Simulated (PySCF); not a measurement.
# AsH3 (arsine) at wB97X-V/STO-3G

Aim: the vertical singlet–triplet gap of AsH3 (arsine) at wB97X-V/STO-3G, from 2 runs. 

The calculation is run with PySCF 2.14.0.

10 further runs of the same task are left out: 1 that didn't finish, 9 set aside as unsound or not needed.

## (1) The structure to begin with

The species is AsH3 (4 atoms), meant as a singlet with charge 0. As SMILES, `[AsH3]`. The shape is that of a PBE0-D4/def2-TZVP optimisation.

Bond lengths: As1–H2 1.522 Å, As1–H3 1.522 Å, As1–H4 1.522 Å. Angles: H2–As1–H3 92.0°, H2–As1–H4 92.0°, H3–As1–H4 92.0°.

## (2) A single-point energy at wB97X-V/STO-3G

Contents of input.py:

```python
# [AsH3]
from pyscf import gto, dft

molecule = gto.M(
    atom='''
As    -0.215800     0.487600    -0.346000
H      0.349900     0.630300     1.059400
H     -1.068000    -0.705500     0.061100
H      0.933900    -0.412500    -0.774500
''',
    verbose=4,
    max_memory=1860,
    basis='sto-3g',
)

mf = dft.RKS(molecule)
mf.xc = 'wb97x-v'
mf.nlcgrids.level = 1
mf.conv_tol = 1e-10
mf.grids.level = 5
mf.kernel()
if not mf.converged:
    mf = mf.newton().run(mf.mo_coeff, mf.mo_occ)

etot = mf.e_tot
print('Final energy', etot)
```

Started as:

```sh
OMP_NUM_THREADS=1 python input.py
```

The program printed:

```text
PySCF version 2.14.0

[INPUT] num. atoms = 4
[INPUT] num. electrons = 36
[INPUT] charge = 0
[INPUT] spin (= nelec alpha-beta = 2S) = 0
[INPUT] symmetry False subgroup None
[INPUT] Mole.unit = angstrom
[INPUT] Symbol           X                Y                Z      unit          X                Y                Z       unit  Magmom
[INPUT]  1 As    -0.215800000000   0.487600000000  -0.346000000000 AA   -0.407802897681   0.921430458338  -0.653845239100 Bohr   0.0
[INPUT]  2 H      0.349900000000   0.630300000000   1.059400000000 AA    0.661215170985   1.191094376313   2.001975856364 Bohr   0.0
[INPUT]  3 H     -1.068000000000  -0.705500000000   0.061100000000 AA   -2.018227501035  -1.333201780881   0.115462266211 Bohr   0.0
[INPUT]  4 H      0.933900000000  -0.412500000000  -0.774500000000 AA    1.764815227731  -0.779512026383  -1.463592883476 Bohr   0.0

nuclear repulsion = 35.1531779532257
number of shells = 11
number of NR pGTOs = 63
number of NR cGTOs = 21
basis = sto-3g
ecp = {}

******** <class 'pyscf.dft.rks.RKS'> ********
method = RKS
initial guess = minao
damping factor = 0
level_shift factor = 0
DIIS = <class 'pyscf.scf.diis.CDIIS'>
diis_start_cycle = 1
diis_space = 8
diis_damp = 0
SCF conv_tol = 1e-10
SCF conv_tol_grad = None
SCF max_cycles = 50
direct_scf = True
direct_scf_tol = 1e-13
XC library pyscf.dft.libxc version 7.0.0
    S. Lehtola, C. Steigemann, M. J.T. Oliveira, and M. A.L. Marques.,  SoftwareX 7, 1–5 (2018)
XC functionals = wb97x-v
    N. Mardirossian and M. Head-Gordon.,  Phys. Chem. Chem. Phys. 16, 9904-9924 (2014)
radial grids:
    Treutler-Ahlrichs [JCP 102, 346 (1995); DOI:10.1063/1.469408] (M4) radial grids

becke partition: Becke, JCP 88, 2547 (1988); DOI:10.1063/1.454033
pruning grids: <function nwchem_prune>
grids dens level: 5
symmetrized grids: False
atomic radii adjust function: <function treutler_atomic_radii_adjust>
** Following is NLC and NLC Grids **
NLC functional = wb97x-v
radial grids:
    Treutler-Ahlrichs [JCP 102, 346 (1995); DOI:10.1063/1.469408] (M4) radial grids

becke partition: Becke, JCP 88, 2547 (1988); DOI:10.1063/1.454033
pruning grids: <function nwchem_prune>
grids dens level: 1
symmetrized grids: False
atomic radii adjust function: <function treutler_atomic_radii_adjust>
small_rho_cutoff = 0
Set gradient conv threshold to 1e-05
Initial guess from minao.
tot grids = 115360
tot grids = 14752
init E= -2209.18189625924
  HOMO = -0.515862168237019  LUMO = -0.0117998278421953  gap/eV = 13.71623
cycle= 1 E= -2212.1483744547  delta_E= -2.97  |g|= 0.405  |ddm|= 1.96
  HOMO = -0.207567059124695  LUMO = 0.347212824960097  gap/eV = 15.09633
cycle= 2 E= -2212.21210497705  delta_E= -0.0637  |g|= 0.0887  |ddm|= 0.866
  HOMO = -0.276289903815615  LUMO = 0.323898395537774  gap/eV = 16.33196
cycle= 3 E= -2212.21569139324  delta_E= -0.00359  |g|= 0.00455  |ddm|= 0.177
  HOMO = -0.275466099512211  LUMO = 0.32496584717502  gap/eV = 16.33859
cycle= 4 E= -2212.21570626595  delta_E= -1.49e-05  |g|= 0.000752  |ddm|= 0.015
  HOMO = -0.275512342123848  LUMO = 0.324831803986416  gap/eV = 16.33620
cycle= 5 E= -2212.21570668676  delta_E= -4.21e-07  |g|= 3.64e-05  |ddm|= 0.00325
  HOMO = -0.27552228239252  LUMO = 0.324841603881497  gap/eV = 16.33673
cycle= 6 E= -2212.21570668781  delta_E= -1.04e-09  |g|= 5.28e-06  |ddm|= 0.000142
  HOMO = -0.275520813962949  LUMO = 0.324840235188484  gap/eV = 16.33666
cycle= 7 E= -2212.21570668783  delta_E= -2.55e-11  |g|= 1.72e-07  |ddm|= 1.95e-05
  HOMO = -0.275520840618555  LUMO = 0.324840275911184  gap/eV = 16.33666
Extra cycle  E= -2212.21570668783  delta_E=    0  |g|= 3.96e-08  |ddm|= 3.66e-07
converged SCF energy = -2212.21570668783
Final energy -2212.2157066878312
```

It took 7.5 s on 1 thread of Arm Neoverse V2, shared host; peak memory 0.19 GiB.

## (3) The triplet

Contents of calc.py:

```python
from pyscf import gto, dft

system = gto.M(
    atom='''
As    -0.407803     0.921430    -0.653845
H      0.661215     1.191094     2.001976
H     -2.018228    -1.333202     0.115462
H      1.764815    -0.779512    -1.463593
''',
    max_memory=1860,
    spin=2,
    verbose=3,
    basis='sto-3g',
    unit='bohr',
)

myscf = dft.UKS(system)
myscf.xc = 'wb97x-v'
myscf.nlcgrids.level = 1
myscf.grids.level = 5
myscf.conv_tol = 1e-10
myscf.kernel()
if not myscf.converged:
    myscf = myscf.newton().run(myscf.mo_coeff, myscf.mo_occ)

e_final = myscf.e_tot
print('Final energy', e_final)
```

Started as:

```sh
OMP_NUM_THREADS=1 python calc.py
```

The program printed:

```text
WARN: HOMO -0.0117997770574936 >= LUMO -0.515862135011422

WARN: HOMO 0.0827845312525488 >= LUMO 0.0230981520312868

WARN: HOMO 0.059572816557089 >= LUMO -0.0130992462425706

WARN: HOMO 0.0590542125493373 >= LUMO -0.0102089258498703

WARN: HOMO 0.057587276215848 >= LUMO -0.0099132494324311

WARN: HOMO 0.0570289753978913 >= LUMO -0.00990321696134555

WARN: HOMO 0.05686463817684 >= LUMO -0.00979755071834665

WARN: HOMO 0.0567958368534018 >= LUMO -0.00978952787639153

WARN: HOMO 0.0567492528536601 >= LUMO -0.0097611906650299

WARN: HOMO 0.0567468340680411 >= LUMO -0.00976176585077704

WARN: HOMO 0.0566858212307323 >= LUMO -0.00981118823465765

WARN: HOMO 0.0564295439080128 >= LUMO -0.00985718267305213

WARN: HOMO 0.0588408387160005 >= LUMO -0.0100992296350991

WARN: HOMO 0.0165108159099265 >= LUMO -0.00395483663944862

WARN: HOMO 0.019920877617369 >= LUMO -0.00456123669761921

WARN: HOMO 0.0205450938616489 >= LUMO -0.00462076681113011

WARN: HOMO 0.0201134949854522 >= LUMO -0.00455142775668183

WARN: HOMO 0.0270325514227007 >= LUMO -0.00562003600461591

WARN: HOMO 0.0384917833664674 >= LUMO -0.00742477663774088

WARN: HOMO 0.0602748115372352 >= LUMO -0.0104423888574994

WARN: HOMO 0.05572467687078 >= LUMO -0.00984933357579809

WARN: HOMO 0.0576339632612716 >= LUMO -0.0101591662036968

WARN: HOMO 0.0576292159599187 >= LUMO -0.0101598172108092

WARN: HOMO 0.0576202396651571 >= LUMO -0.0101629576148552

WARN: HOMO 0.057611302980724 >= LUMO -0.0101626305193074

WARN: HOMO 0.0576094448655791 >= LUMO -0.0101620761230873

WARN: HOMO 0.0576092340604346 >= LUMO -0.010162141993627

converged SCF energy = -2211.88325411349  <S^2> = 2.0038437  2S+1 = 3.0025614
Final energy -2211.8832541134934
```

Run time: 26 s. Hardware: 1 thread of Arm Neoverse V2, shared host; peak memory 0.2 GiB.

## (4) Results

At wB97X-V/STO-3G:

```
                                        quantity           value
                           singlet: total energy  -2212.21571 Eh
                          singlet: dipole moment          1.00 D
                            singlet: HOMO energy        -7.50 eV
                            singlet: LUMO energy         8.84 eV
                          singlet: HOMO–LUMO gap        16.34 eV
                           triplet: total energy  -2211.88325 Eh
                          triplet: dipole moment          1.31 D
                                   triplet: ⟨S²⟩           2.004
vertical energy of the triplet above the singlet        9.046 eV
```

**Reading.** At this shape the triplet lies 9.05 eV (209 kcal/mol) above the singlet. In a minimal basis such a difference can be off by several eV, whatever the method. Mulliken charges (triplet) run from -0.14 on H2 to +0.32 on As1.
